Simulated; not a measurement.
# Cr2C: symmetry broken, then relaxed, part 2 of 4

This session takes Cr2C and sets out to relax the cell and disturb the structure and relax it again.

DFT PBE, scalar-relativistic, plane waves, PAW. Earlier steps stand in the parts before.

## 3. The relaxation

input.yaml

```yaml
crystal:
  lattice:
    - [2.815536182, 0.0, 0.0]
    - [-1.407768091, 2.4383258589, 0.0]
    - [0.0, 0.0, 4.23091597]
  atoms:
    - { symbol: Cr, position: [0.66666667, 0.33333333, 0.2467073] }
    - { symbol: Cr, position: [0.33333333, 0.66666667, 0.7532927] }
    - { symbol: C, position: [0.0, 0.0, 0.5] }
basis:
  ecutwfc: 420
kpoints:
  mp_grid: { grid: [18, 18, 10] }
hamiltonian:
  xc: pbe
scf:
  occupations: { method: gaussian, width: 0.1 }
output:
  forces: true
  stress: true
  eigenvalues: true
relax:
  adjacent_minimum: "off"
  f_tol: 0.005
  max_steps: 80
  cell: { stress_tol: 0.05 }
```

Command:

```bash
$ dft run input.yaml --threads 1 --pin off --max-ram 2560MiB --backend cpu --events-out ev --progress --plain --runs-dir out
```

Standard output:

```text
Warning: RAYON_NUM_THREADS=1 ignored (pool sized by the plan → 1); use --threads N
Engine: dft, aarch64-unknown-linux-gnu
Pseudopotentials: kind: paw
Pseudopotential: Cr, paw, valence charge 14, recommended cutoff 420 eV (normal), Cr.paw
Pseudopotential: C, paw, valence charge 4, recommended cutoff 420 eV (normal), C.paw
Functional definition: PBE
  parameter kappa = 0.804
  parameter beta = 0.06672455060314922
  exchange = pbe_x(kappa = kappa, mu = beta*pi^2/3)
  correlation = pbe_c(beta = beta)
Crystal: 3 atoms, lattice volume = 29.046 Å³
Basis set: ecut = 420 eV, 579 PW (Γ), exchange–correlation on 40×40×60 points (8 copies of the dense FFT grid, shifted against one another)
Bands: 20, of which v1, the nominal top of the filled ones, is band 16 counted from 1 (15 counted from 0)
Symmetry: 12 space group operations
Space group: P-3m1 (ITA 164), of the structure as read, at distance tolerance 3.1e-5 Å
k-points: 330 of 3240
Non-local potential: Cr, projectors of the file, l = 0: 3, l = 1: 2, l = 2: 3, l = 3: 1
Non-local potential: C, projectors of the file, l = 0: 2, l = 1: 2, l = 2: 1
PAW form: soft (Blöchl's): semilocal exchange-correlation on the pseudo side does not see the compensation charge
PAW one-centre angular grid: Cr, 590 points (default); XC on 64 Gauss nodes
PAW one-centre angular grid: C, 110 points (default); XC on 64 Gauss nodes
Initial density: superposition of atomic densities (neutral atoms: chi_scale 0, normalization atom), corrected by the library's trained network
Initial wavefunctions: pseudopotential atomic-orbital guess
Functional: x = pbe(κ = 0.804, μ = 0.2195149727645171), c = pbe(β = 0.06672455060314922)
SCF iter   1: F=—  HF=-7006.613341 eV  |F-HF|=—  |Δ(HF+E_count)|=         —  Δρ=1.06e-2  dr2=2.97e-2  ethr=1.77e-3  ⟨swp⟩=3.8  Hψ=23259  notcnv=0
preconditioner: auto → none  [metal: Δε(μ)=0.007 eV  Ē_g=5.461 eV  σ=0.100 eV  W_gap=0.04  n_scr=8 (ndim 8)  ℏωp=27.6 eV  f_vac=0.000  D(μ)=2.19/eV (n_scr^D=22)  sad-step TF]
SCF iter   2: F=—  HF=-7006.608722 eV  |F-HF|=—  |Δ(HF+E_count)|=   4.62e-3  Δρ=3.40e-3  dr2=3.15e-3  ethr=9.29e-5  ⟨swp⟩=2.2  Hψ=10918  notcnv=0  defer=37
SCF iter   3: F=—  HF=-7006.608429 eV  |F-HF|=—  |Δ(HF+E_count)|=   2.93e-4  Δρ=9.39e-4  dr2=2.37e-4  ethr=9.83e-6  ⟨swp⟩=2.0  Hψ=8896  notcnv=0  defer=37
SCF iter   4: F=—  HF=-7006.608437 eV  |F-HF|=—  |Δ(HF+E_count)|=   7.56e-6  Δρ=4.39e-4  dr2=1.10e-4  ethr=7.42e-7  ⟨swp⟩=2.0  Hψ=9338  notcnv=0  defer=37
SCF iter   5: F=—  HF=-7006.608419 eV  |F-HF|=—  |Δ(HF+E_count)|=   1.84e-5  Δρ=9.38e-5  dr2=1.21e-6  ethr=3.43e-7  ⟨swp⟩=2.0  Hψ=9188  notcnv=0  defer=37
SCF iter   6: F=—  HF=-7006.608388 eV  |F-HF|=—  |Δ(HF+E_count)|=   3.06e-5  Δρ=2.27e-5  dr2=9.99e-8  ethr=3.13e-10  ⟨swp⟩=5.9  Hψ=27229  notcnv=0
SCF iter   7: F=-7006.608388 eV  HF=-7006.608388 eV  |F-HF|=1.03e-9  |Δ(HF+E_count)|=   2.78e-8  Δρ=3.21e-6  dr2=3.72e-9  ethr=3.12e-10  ⟨swp⟩=2.4  Hψ=21730  notcnv=0
SCF 1 converged in 7 iterations: F = -7006.608388 eV  dr2 = 3.72e-9
relax step   1: F+E_penalty+E_count = -7006.60838795 eV  Δ(F+E_penalty+E_count) = +0.000e0 eV  max|allowed force component| = 2.825e-2 eV/Å  Δτ_max = 0.0000 Å  P = +3.776 GPa  Ω = 29.046 Å³  (7 SCF iters, dr2 threshold 1.00e-7 eV, accepted)
Crystal: 3 atoms, lattice volume = 29.409 Å³
Initial density: handed on by an earlier stage of this run
Initial wavefunctions: those handed on with the density
iter 1 solved again at ethr=1.00e-5 eV; its pass at ethr=3.10e-3 eV (dr2=3.21e-3 eV) is discarded
SCF iter   1: F=—  HF=-7006.613375 eV  |F-HF|=—  |Δ(HF+E_count)|=         —  Δρ=3.46e-3  dr2=3.25e-3  ethr=1.00e-5  ⟨swp⟩=1.3  Hψ=35835  notcnv=0
preconditioner: auto → none  [metal: Δε(μ)=0.010 eV  Ē_g=5.339 eV  σ=0.100 eV  W_gap=0.06  n_scr=8 (ndim 8)  ℏωp=27.4 eV  f_vac=0.000  D(μ)=2.22/eV (n_scr^D=22)]
SCF iter   2: F=—  HF=-7006.612794 eV  |F-HF|=—  |Δ(HF+E_count)|=   5.81e-4  Δρ=1.46e-3  dr2=4.32e-4  ethr=1.00e-5  ⟨swp⟩=2.0  Hψ=9250  notcnv=0
SCF iter   3: F=—  HF=-7006.612721 eV  |F-HF|=—  |Δ(HF+E_count)|=   7.24e-5  Δρ=4.48e-4  dr2=2.55e-5  ethr=1.35e-6  ⟨swp⟩=2.0  Hψ=9116  notcnv=0
SCF iter   4: F=—  HF=-7006.612691 eV  |F-HF|=—  |Δ(HF+E_count)|=   3.00e-5  Δρ=8.23e-5  dr2=8.87e-7  ethr=7.96e-8  ⟨swp⟩=2.9  Hψ=12045  notcnv=0
SCF iter   5: F=—  HF=-7006.612692 eV  |F-HF|=—  |Δ(HF+E_count)|=   9.44e-7  Δρ=4.14e-5  dr2=7.88e-7  ethr=2.77e-9  ⟨swp⟩=2.0  Hψ=11937  notcnv=0
SCF iter   6: F=-7006.612692 eV  HF=-7006.612692 eV  |F-HF|=5.23e-9  |Δ(HF+E_count)|=   2.11e-7  Δρ=4.73e-6  dr2=7.24e-9  ethr=9.37e-10  ⟨swp⟩=2.6  Hψ=22754  notcnv=0
SCF 2 converged in 6 iterations: F = -7006.612692 eV  dr2 = 7.24e-9
relax step   2: F+E_penalty+E_count = -7006.61269203 eV  Δ(F+E_penalty+E_count) = -4.304e-3 eV  max|allowed force component| = 6.352e-2 eV/Å  Δτ_max = 0.0072 Å  P = +0.836 GPa  Ω = 29.409 Å³  energy of the carried Pulay correction = -6.461e-4 eV  (6 SCF iters, dr2 threshold 3.00e-7 eV, accepted)
Crystal: 3 atoms, lattice volume = 29.475 Å³
iter 1 solved again at ethr=1.31e-6 eV; its pass at ethr=3.10e-3 eV (dr2=4.20e-4 eV) is discarded
SCF iter   1: F=—  HF=-7006.613025 eV  |F-HF|=—  |Δ(HF+E_count)|=         —  Δρ=1.04e-3  dr2=3.65e-4  ethr=1.31e-6  ⟨swp⟩=2.1  Hψ=32302  notcnv=0
preconditioner: auto → none  [metal: Δε(μ)=0.008 eV  Ē_g=5.337 eV  σ=0.100 eV  W_gap=0.05  n_scr=8 (ndim 8)  ℏωp=27.4 eV  f_vac=0.000  D(μ)=2.22/eV (n_scr^D=22)]
SCF iter   2: F=—  HF=-7006.612966 eV  |F-HF|=—  |Δ(HF+E_count)|=   5.92e-5  Δρ=4.06e-4  dr2=3.93e-5  ethr=1.14e-6  ⟨swp⟩=2.0  Hψ=9261  notcnv=0
SCF iter   3: F=—  HF=-7006.612920 eV  |F-HF|=—  |Δ(HF+E_count)|=   4.53e-5  Δρ=8.25e-5  dr2=1.03e-6  ethr=1.23e-7  ⟨swp⟩=2.0  Hψ=9167  notcnv=0
iter 4 did not close the SCF: its close was put off for the readings that it lacked (scf_convergence_deferred on its scf_iter line)
SCF iter   4: F=-7006.612921 eV  HF=-7006.612921 eV  |F-HF|=6.47e-8  |Δ(HF+E_count)|=   3.54e-7  Δρ=2.52e-5  dr2=7.06e-8  ethr=3.22e-9  ⟨swp⟩=2.1  Hψ=9792  notcnv=0
iter 5 did not close the SCF: its close was put off for the readings that it lacked (scf_convergence_deferred on its scf_iter line)
SCF iter   5: F=-7006.612921 eV  HF=-7006.612921 eV  |F-HF|=3.51e-8  |Δ(HF+E_count)|=   9.62e-8  Δρ=1.08e-5  dr2=4.52e-8  ethr=2.21e-10  ⟨swp⟩=2.0  Hψ=11934  notcnv=0
SCF iter   6: F=-7006.612921 eV  HF=-7006.612921 eV  |F-HF|=4.50e-10  |Δ(HF+E_count)|=   1.00e-8  Δρ=1.46e-6  dr2=5.29e-10  ethr=1.41e-10  ⟨swp⟩=2.0  Hψ=20420  notcnv=0
SCF 3 converged in 6 iterations: F = -7006.612921 eV  dr2 = 5.29e-10
relax step   3: F+E_penalty+E_count = -7006.61292083 eV  Δ(F+E_penalty+E_count) = -2.288e-4 eV  max|allowed force component| = 1.449e-2 eV/Å  Δτ_max = 0.0008 Å  P = +0.085 GPa  Ω = 29.475 Å³  energy of the carried Pulay correction = -7.629e-4 eV  (6 SCF iters, dr2 threshold 3.00e-7 eV, accepted)
Crystal: 3 atoms, lattice volume = 29.479 Å³
iter 1 solved again at ethr=2.93e-8 eV; its pass at ethr=3.10e-3 eV (dr2=9.39e-6 eV) is discarded
SCF iter   1: F=—  HF=-7006.612957 eV  |F-HF|=—  |Δ(HF+E_count)|=         —  Δρ=1.39e-4  dr2=7.57e-6  ethr=2.93e-8  ⟨swp⟩=1.0  Hψ=30450  notcnv=0
preconditioner: auto → none  [metal: Δε(μ)=0.008 eV  Ē_g=5.340 eV  σ=0.100 eV  W_gap=0.04  n_scr=8 (ndim 8)  ℏωp=27.4 eV  f_vac=0.000  D(μ)=2.22/eV (n_scr^D=22)]
SCF iter   2: F=—  HF=-7006.612922 eV  |F-HF|=—  |Δ(HF+E_count)|=   3.43e-5  Δρ=5.28e-5  dr2=9.74e-7  ethr=2.36e-8  ⟨swp⟩=2.0  Hψ=9220  notcnv=0
SCF iter   3: F=—  HF=-7006.612922 eV  |F-HF|=—  |Δ(HF+E_count)|=   2.00e-7  Δρ=1.61e-5  dr2=4.57e-8  ethr=3.04e-9  ⟨swp⟩=2.0  Hψ=9207  notcnv=0
iter 4 did not close the SCF: its close was put off for the readings that it lacked (scf_convergence_deferred on its scf_iter line)
SCF iter   4: F=-7006.612922 eV  HF=-7006.612922 eV  |F-HF|=9.70e-10  |Δ(HF+E_count)|=   1.59e-9  Δρ=4.71e-6  dr2=2.27e-9  ethr=1.43e-10  ⟨swp⟩=2.2  Hψ=10037  notcnv=0
iter 5 did not close the SCF: its close was put off for the readings that it lacked (scf_convergence_deferred on its scf_iter line)
SCF iter   5: F=-7006.612922 eV  HF=-7006.612922 eV  |F-HF|=5.72e-10  |Δ(HF+E_count)|=   1.68e-9  Δρ=2.03e-6  dr2=9.32e-10  ethr=7.10e-12  ⟨swp⟩=2.0  Hψ=11933  notcnv=0
SCF iter   6: F=-7006.612922 eV  HF=-7006.612922 eV  |F-HF|=4.55e-12  |Δ(HF+E_count)|=  8.19e-11  Δρ=3.07e-7  dr2=8.92e-12  ethr=2.91e-12  ⟨swp⟩=1.3  Hψ=17387  notcnv=0
SCF 4 converged in 6 iterations: F = -7006.612922 eV  dr2 = 8.92e-12
relax step   4: F+E_penalty+E_count = -7006.61292207 eV  Δ(F+E_penalty+E_count) = -1.241e-6 eV  max|allowed force component| = 4.100e-3 eV/Å  Δτ_max = 0.0003 Å  P = +0.013 GPa  Ω = 29.479 Å³  energy of the carried Pulay correction = -7.691e-4 eV  (6 SCF iters, dr2 threshold 3.41e-8 eV, accepted)
Initial wavefunctions: pseudopotential atomic-orbital guess (no wavefunctions were taken with the density)
iter 1 solved again at ethr=1.10e-8 eV; its pass at ethr=3.10e-3 eV (dr2=3.52e-6 eV) is discarded
SCF iter   1: F=—  HF=-7006.613748 eV  |F-HF|=—  |Δ(HF+E_count)|=         —  Δρ=1.43e-4  dr2=2.87e-7  ethr=1.10e-8  ⟨swp⟩=3.0  Hψ=42687  notcnv=0
preconditioner: auto → none  [metal: Δε(μ)=0.008 eV  Ē_g=5.341 eV  σ=0.100 eV  W_gap=0.04  n_scr=8 (ndim 8)  ℏωp=27.4 eV  f_vac=0.000  D(μ)=2.22/eV (n_scr^D=22)]
SCF iter   2: F=—  HF=-7006.613725 eV  |F-HF|=—  |Δ(HF+E_count)|=   2.34e-5  Δρ=7.11e-5  dr2=6.17e-8  ethr=8.97e-10  ⟨swp⟩=2.0  Hψ=7939  notcnv=0
SCF iter   3: F=—  HF=-7006.613728 eV  |F-HF|=—  |Δ(HF+E_count)|=   2.66e-6  Δρ=1.94e-5  dr2=2.40e-8  ethr=1.93e-10  ⟨swp⟩=2.0  Hψ=9226  notcnv=0
SCF iter   4: F=—  HF=-7006.613728 eV  |F-HF|=—  |Δ(HF+E_count)|=   1.80e-7  Δρ=1.78e-6  dr2=4.00e-10  ethr=7.51e-11  ⟨swp⟩=2.0  Hψ=9226  notcnv=0
iter 5 did not close the SCF: its close was put off for the readings that it lacked (scf_convergence_deferred on its scf_iter line)
SCF iter   5: F=-7006.613728 eV  HF=-7006.613728 eV  |F-HF|=8.19e-12  |Δ(HF+E_count)|=   1.07e-9  Δρ=3.15e-7  dr2=1.45e-11  ethr=1.25e-12  ⟨swp⟩=2.0  Hψ=9283  notcnv=0
SCF iter   6: F=-7006.613728 eV  HF=-7006.613728 eV  |F-HF|=1.82e-12  |Δ(HF+E_count)|=  9.09e-13  Δρ=1.40e-7  dr2=3.47e-12  ethr=1.00e-12  ⟨swp⟩=4.2  Hψ=27019  notcnv=0
SCF 5 converged in 6 iterations: F = -7006.613728 eV  dr2 = 3.47e-12
relax step   5: F+E_penalty+E_count = -7006.61372779 eV  Δ(F+E_penalty+E_count) = -8.057e-4 eV  max|allowed force component| = 3.979e-3 eV/Å  Δτ_max = 0.0000 Å  P = +0.051 GPa  Ω = 29.479 Å³  stress off target by 8.17e-2 GPa  SCF on the basis re-selected at this cell (its energy is not comparable with the rows above)  (6 SCF iters)
basis re-selected at this cell: Δ(F+E_penalty+E_count) = -8.057e-4 eV, ΔP = +0.038 GPa vs the last step (what re-selecting the basis moved, of the pressure what is left beyond the Pulay correction that the steps carried, after the strain that the cell walked since its last selection, with what the two solves' SCF thresholds leave and, on support functions, any second-order correction that the steps lacked; it is no measure of the basis error at this ecutwfc). This SCF's stress stands 8.17e-2 GPa from its target on what of the cell is left free (relax.cell.stress_tol is 5.00e-2 GPa) and its largest allowed force component is 3.98e-3 eV/Å (relax.f_tol is 5.00e-3 eV/Å): not within both, so this SCF does not close the relaxation
Crystal: 3 atoms, lattice volume = 29.483 Å³
iter 1 solved again at ethr=9.31e-9 eV; its pass at ethr=3.10e-3 eV (dr2=2.98e-6 eV) is discarded
SCF iter   1: F=—  HF=-7006.613755 eV  |F-HF|=—  |Δ(HF+E_count)|=         —  Δρ=7.64e-5  dr2=2.48e-6  ethr=9.31e-9  ⟨swp⟩=2.3  Hψ=32252  notcnv=0
preconditioner: auto → none  [metal: Δε(μ)=0.007 eV  Ē_g=5.339 eV  σ=0.100 eV  W_gap=0.04  n_scr=8 (ndim 8)  ℏωp=27.4 eV  f_vac=0.000  D(μ)=2.23/eV (n_scr^D=22)]
SCF iter   2: F=—  HF=-7006.613722 eV  |F-HF|=—  |Δ(HF+E_count)|=   3.33e-5  Δρ=3.15e-5  dr2=3.66e-7  ethr=7.76e-9  ⟨swp⟩=2.0  Hψ=9245  notcnv=0
iter 3 did not close the SCF: its close was put off for the readings that it lacked (scf_convergence_deferred on its scf_iter line)
SCF iter   3: F=-7006.613722 eV  HF=-7006.613722 eV  |F-HF|=1.34e-9  |Δ(HF+E_count)|=   7.35e-8  Δρ=7.22e-6  dr2=7.59e-9  ethr=1.14e-9  ⟨swp⟩=2.0  Hψ=9177  notcnv=0
iter 4 did not close the SCF: its close was put off for the readings that it lacked (scf_convergence_deferred on its scf_iter line)
SCF iter   4: F=-7006.613722 eV  HF=-7006.613722 eV  |F-HF|=1.82e-11  |Δ(HF+E_count)|=  4.99e-10  Δρ=1.70e-6  dr2=5.05e-10  ethr=2.37e-11  ⟨swp⟩=2.2  Hψ=9873  notcnv=0
iter 5 did not close the SCF: its close was put off for the readings that it lacked (scf_convergence_deferred on its scf_iter line)
SCF iter   5: F=-7006.613722 eV  HF=-7006.613722 eV  |F-HF|=1.24e-10  |Δ(HF+E_count)|=  2.54e-10  Δρ=9.96e-7  dr2=2.22e-10  ethr=1.58e-12  ⟨swp⟩=2.0  Hψ=11901  notcnv=0
SCF iter   6: F=-7006.613722 eV  HF=-7006.613722 eV  |F-HF|=3.64e-12  |Δ(HF+E_count)|=  1.46e-11  Δρ=1.25e-7  dr2=2.69e-12  ethr=1.00e-12  ⟨swp⟩=1.6  Hψ=16707  notcnv=0
SCF 6 converged in 6 iterations: F = -7006.613722 eV  dr2 = 2.69e-12
relax step   6: F+E_penalty+E_count = -7006.61372183 eV  Δ(F+E_penalty+E_count) = +5.965e-6 eV  max|allowed force component| = 1.663e-4 eV/Å  Δτ_max = 0.0001 Å  P = -0.001 GPa  Ω = 29.483 Å³  energy of the carried Pulay correction = -7.443e-6 eV  (6 SCF iters, dr2 threshold 1.67e-8 eV, accepted)
iter 1 solved again at ethr=1.14e-8 eV; its pass at ethr=3.10e-3 eV (dr2=3.64e-6 eV) is discarded
SCF iter   1: F=—  HF=-7006.613762 eV  |F-HF|=—  |Δ(HF+E_count)|=         —  Δρ=1.28e-6  dr2=1.65e-10  ethr=1.14e-8  ⟨swp⟩=3.0  Hψ=42688  notcnv=0
preconditioner: auto → none  [metal: Δε(μ)=0.007 eV  Ē_g=5.340 eV  σ=0.100 eV  W_gap=0.04  n_scr=8 (ndim 8)  ℏωp=27.4 eV  f_vac=0.000  D(μ)=2.23/eV (n_scr^D=22)]
SCF iter   2: F=—  HF=-7006.613730 eV  |F-HF|=—  |Δ(HF+E_count)|=   3.26e-5  Δρ=8.48e-7  dr2=1.99e-10  ethr=1.00e-12  ⟨swp⟩=3.2  Hψ=13802  notcnv=0
SCF iter   3: F=—  HF=-7006.613730 eV  |F-HF|=—  |Δ(HF+E_count)|=  3.73e-11  Δρ=4.97e-7  dr2=3.06e-11  ethr=1.00e-12  ⟨swp⟩=2.0  Hψ=7492  notcnv=0
iter 4 did not close the SCF: its close was put off for the readings that it lacked (scf_convergence_deferred on its scf_iter line)
SCF iter   4: F=-7006.613730 eV  HF=-7006.613730 eV  |F-HF|=9.09e-13  |Δ(HF+E_count)|=  9.09e-13  Δρ=2.04e-7  dr2=5.58e-12  ethr=1.00e-12  ⟨swp⟩=1.0  Hψ=6600  notcnv=0
iter 5 did not close the SCF: its close was put off for the readings that it lacked (scf_convergence_deferred on its scf_iter line)
SCF iter   5: F=-7006.613730 eV  HF=-7006.613730 eV  |F-HF|=2.73e-12  |Δ(HF+E_count)|=  3.64e-12  Δρ=3.10e-8  dr2=1.80e-13  ethr=1.00e-12  ⟨swp⟩=1.0  Hψ=6600  notcnv=0
iter 6 did not close the SCF: its close was put off for the readings that it lacked (scf_convergence_deferred on its scf_iter line)
SCF iter   6: F=-7006.613730 eV  HF=-7006.613730 eV  |F-HF|=2.73e-12  |Δ(HF+E_count)|=  9.09e-13  Δρ=1.22e-8  dr2=3.21e-14  ethr=1.00e-12  ⟨swp⟩=1.0  Hψ=6600  notcnv=0
iter 7 did not close the SCF: its close was put off for the readings that it lacked (scf_convergence_deferred on its scf_iter line)
SCF iter   7: F=-7006.613730 eV  HF=-7006.613730 eV  |F-HF|=1.82e-12  |Δ(HF+E_count)|=  9.09e-13  Δρ=2.31e-9  dr2=1.13e-15  ethr=1.00e-12  ⟨swp⟩=1.0  Hψ=6600  notcnv=0
SCF iter   8: F=-7006.613730 eV  HF=-7006.613730 eV  |F-HF|=9.09e-13  |Δ(HF+E_count)|=  9.09e-13  Δρ=1.10e-9  dr2=1.66e-16  ethr=1.00e-12  ⟨swp⟩=2.2  Hψ=16376  notcnv=0
SCF 7 converged in 8 iterations: F = -7006.613730 eV  dr2 = 1.66e-16
relax step   7: F+E_penalty+E_count = -7006.61372980 eV  Δ(F+E_penalty+E_count) = -7.970e-6 eV  max|allowed force component| = 1.663e-4 eV/Å  Δτ_max = 0.0000 Å  P = -0.001 GPa  Ω = 29.483 Å³  stress off target by 3.26e-3 GPa  SCF on the basis re-selected at this cell (its energy is not comparable with the rows above)  (8 SCF iters)
basis re-selected at this cell: Δ(F+E_penalty+E_count) = -7.970e-6 eV, ΔP = +0.000 GPa vs the last step (what re-selecting the basis moved, of the pressure what is left beyond the Pulay correction that the steps carried, after the strain that the cell walked since its last selection, with what the two solves' SCF thresholds leave and, on support functions, any second-order correction that the steps lacked; it is no measure of the basis error at this ecutwfc). This SCF's stress stands 3.26e-3 GPa from its target on what of the cell is left free (relax.cell.stress_tol is 5.00e-2 GPa) and its largest allowed force component is 1.66e-4 eV/Å (relax.f_tol is 5.00e-3 eV/Å): within both
SCF converged after 8 iterations
Free energy (F): -7006.613730 eV
Harris-Foulkes:  -7006.613730 eV  (|F-HF|=9.09e-13)
Internal energy: -7006.602603 eV  (E = F + TS)
E sigma→0 (E₀):  -7006.608166 eV
Entropy (-TS):   -0.011127 eV (-3.709 meV/atom)
Fermi energy:    17.845489 eV
--- Per-component energies (eV) ---
  E_band       = -306.997744
  E_kinetic    = 777.220981
  E_local      = -2631.133821  (includes V_loc(G=0)·N_el)
  E_nonlocal   = 182.906976
  E_hartree    = 1132.786831
  E_xc         = -329.367524
  E_vxc        = -418.619669  (∫ρ·V_xc dr)
  E_paw        = -2487.615052  (= ΣΔE_a)
  E_vpaw       = -482.946709  (= ΣTr[D̂ρ^β])
  E_aug_tail   = 0.000836  (compensation charges beyond the density's cutoff)
  E_ewald      = -3651.401830
  E_smearing   = -0.011127  (= −TS)
  E_closure    = -0.000000  (closes the sum)
  Σ components = -7006.613730   (vs F -7006.613730, Δ=0.00e0)
--- Forces (eV/Å), atoms counted from 1 ---
  atom   1  Cr     0.00000000    -0.00000000    -0.00016633
  atom   2  Cr     0.00000000     0.00000000     0.00016633
  atom   3  C      0.00000000     0.00000000     0.00000000
  max |Σ_I F_I| component: 7.40e-17 eV/Å
--- Stress (GPa, compression-positive) ---
       -0.002974      -0.000000      -0.000000
       -0.000000      -0.002974       0.000000
       -0.000000       0.000000       0.003265
  P = ⅓ Tr σ = -0.0009 GPa (-0.009 kbar)
--- Band table (eV; the first three rows and the last of 330) ---
  k-point 0: bands = ["-54.2442", "-54.1392", "-25.8352", "-25.4678", "-25.4678", "-25.3833", "-25.3833", "-25.2832", "4.1888", "11.2285", "13.9034", "13.9034", "15.3840", "16.9852", "16.9852", "17.0308", "17.0736", "17.0736", "18.2378", "18.2378"]
  k-point 1: bands = ["-54.2416", "-54.1418", "-25.8222", "-25.4657", "-25.4657", "-25.3854", "-25.3854", "-25.2970", "4.2252", "11.1353", "13.8755", "13.8755", "15.4090", "16.9295", "16.9295", "16.9737", "17.1336", "17.1336", "18.3144", "18.3144"]
  k-point 2: bands = ["-54.2342", "-54.1493", "-25.7844", "-25.4598", "-25.4598", "-25.3914", "-25.3914", "-25.3371", "4.3238", "10.8917", "13.8070", "13.8070", "15.4921", "16.7562", "16.7562", "16.8272", "17.3635", "17.3635", "18.4683", "18.4683"]
  k-point 329: bands = ["-54.1495", "-54.1495", "-25.7410", "-25.7410", "-25.6422", "-25.6189", "-25.3807", "-25.3807", "6.6250", "11.8957", "11.8957", "13.1116", "16.0203", "16.0203", "16.0599", "17.5523", "18.2598", "18.2598", "20.0017", "20.0017"]
--- Relaxed structure (5 steps of the walk, 5 accepted, 2 SCFs on fresh bases) ---
  F+E_penalty+E_count = -7006.61372980 eV   max|allowed force component| = 1.663e-4 eV/Å   (the final SCF, on the basis selected at the relaxed cell)
  cell:  # Å, volume = 29.4829 Å³
    - [2.827470221575999, 2.8225046385689738e-33, 3.872684802398984e-18]
    - [-1.4137351107879994, 2.448661040328831, -1.9363424011994918e-18]
    - [5.819496862427451e-18, -1.0601095773427147e-33, 4.258377419533574]
  atoms:
    - { symbol: Cr, position: [0.6666666666666666, 0.33333333333333326, 0.24813069619834632] }
    - { symbol: Cr, position: [0.33333333333333326, 0.6666666666666665, 0.7518693038016536] }
    - { symbol: C, position: [0.0, -3.0716680193458114e-35, 0.49999999999999994] }
```

Wall time 89 s (1 thread of Arm Neoverse V1, shared host); peak memory 0.46 GiB.

Relaxation path:

| step | energy from step 1 (eV/cell) | largest force component (eV/Å) | pressure (GPa) | volume (Å³) |
| --- | --- | --- | --- | --- |
| 1 | 0.0000 | 0.0283 | 3.78 | 29.05 |
| 2 | -0.0043 | 0.0635 | 0.84 | 29.41 |
| 3 | -0.0045 | 0.0145 | 0.08 | 29.48 |
| 4 | -0.0045 | 0.0041 | 0.01 | 29.48 |
| 5 | -0.0053 | 0.0040 | 0.05 | 29.48 |
| 6 | -0.0053 | 0.0002 | 0.00 | 29.48 |
| 7 | -0.0053 | 0.0002 | 0.00 | 29.48 |

Step 1 is the start. Steps 5, 7 each repeat the geometry before them on a plane-wave basis chosen anew, so the energy can jump there without any move.

|  | before | after | change |
| --- | --- | --- | --- |
| a (Å) | 2.816 | 2.827 | +0.4 % |
| b (Å) | 2.816 | 2.827 | +0.4 % |
| c (Å) | 4.231 | 4.258 | +0.6 % |
| volume (Å³/atom) | 9.68 | 9.83 | +1.5 % |
| shortest distance (Å) | 1.947 | 1.953 | +0.3 % |
| space group (0.01 Å) | P-3m1 | P-3m1 | same |

Forces and stress were held to the start's 12 operations: a distortion of lower symmetry was not tested.

(Continued in part 3 of 4.)
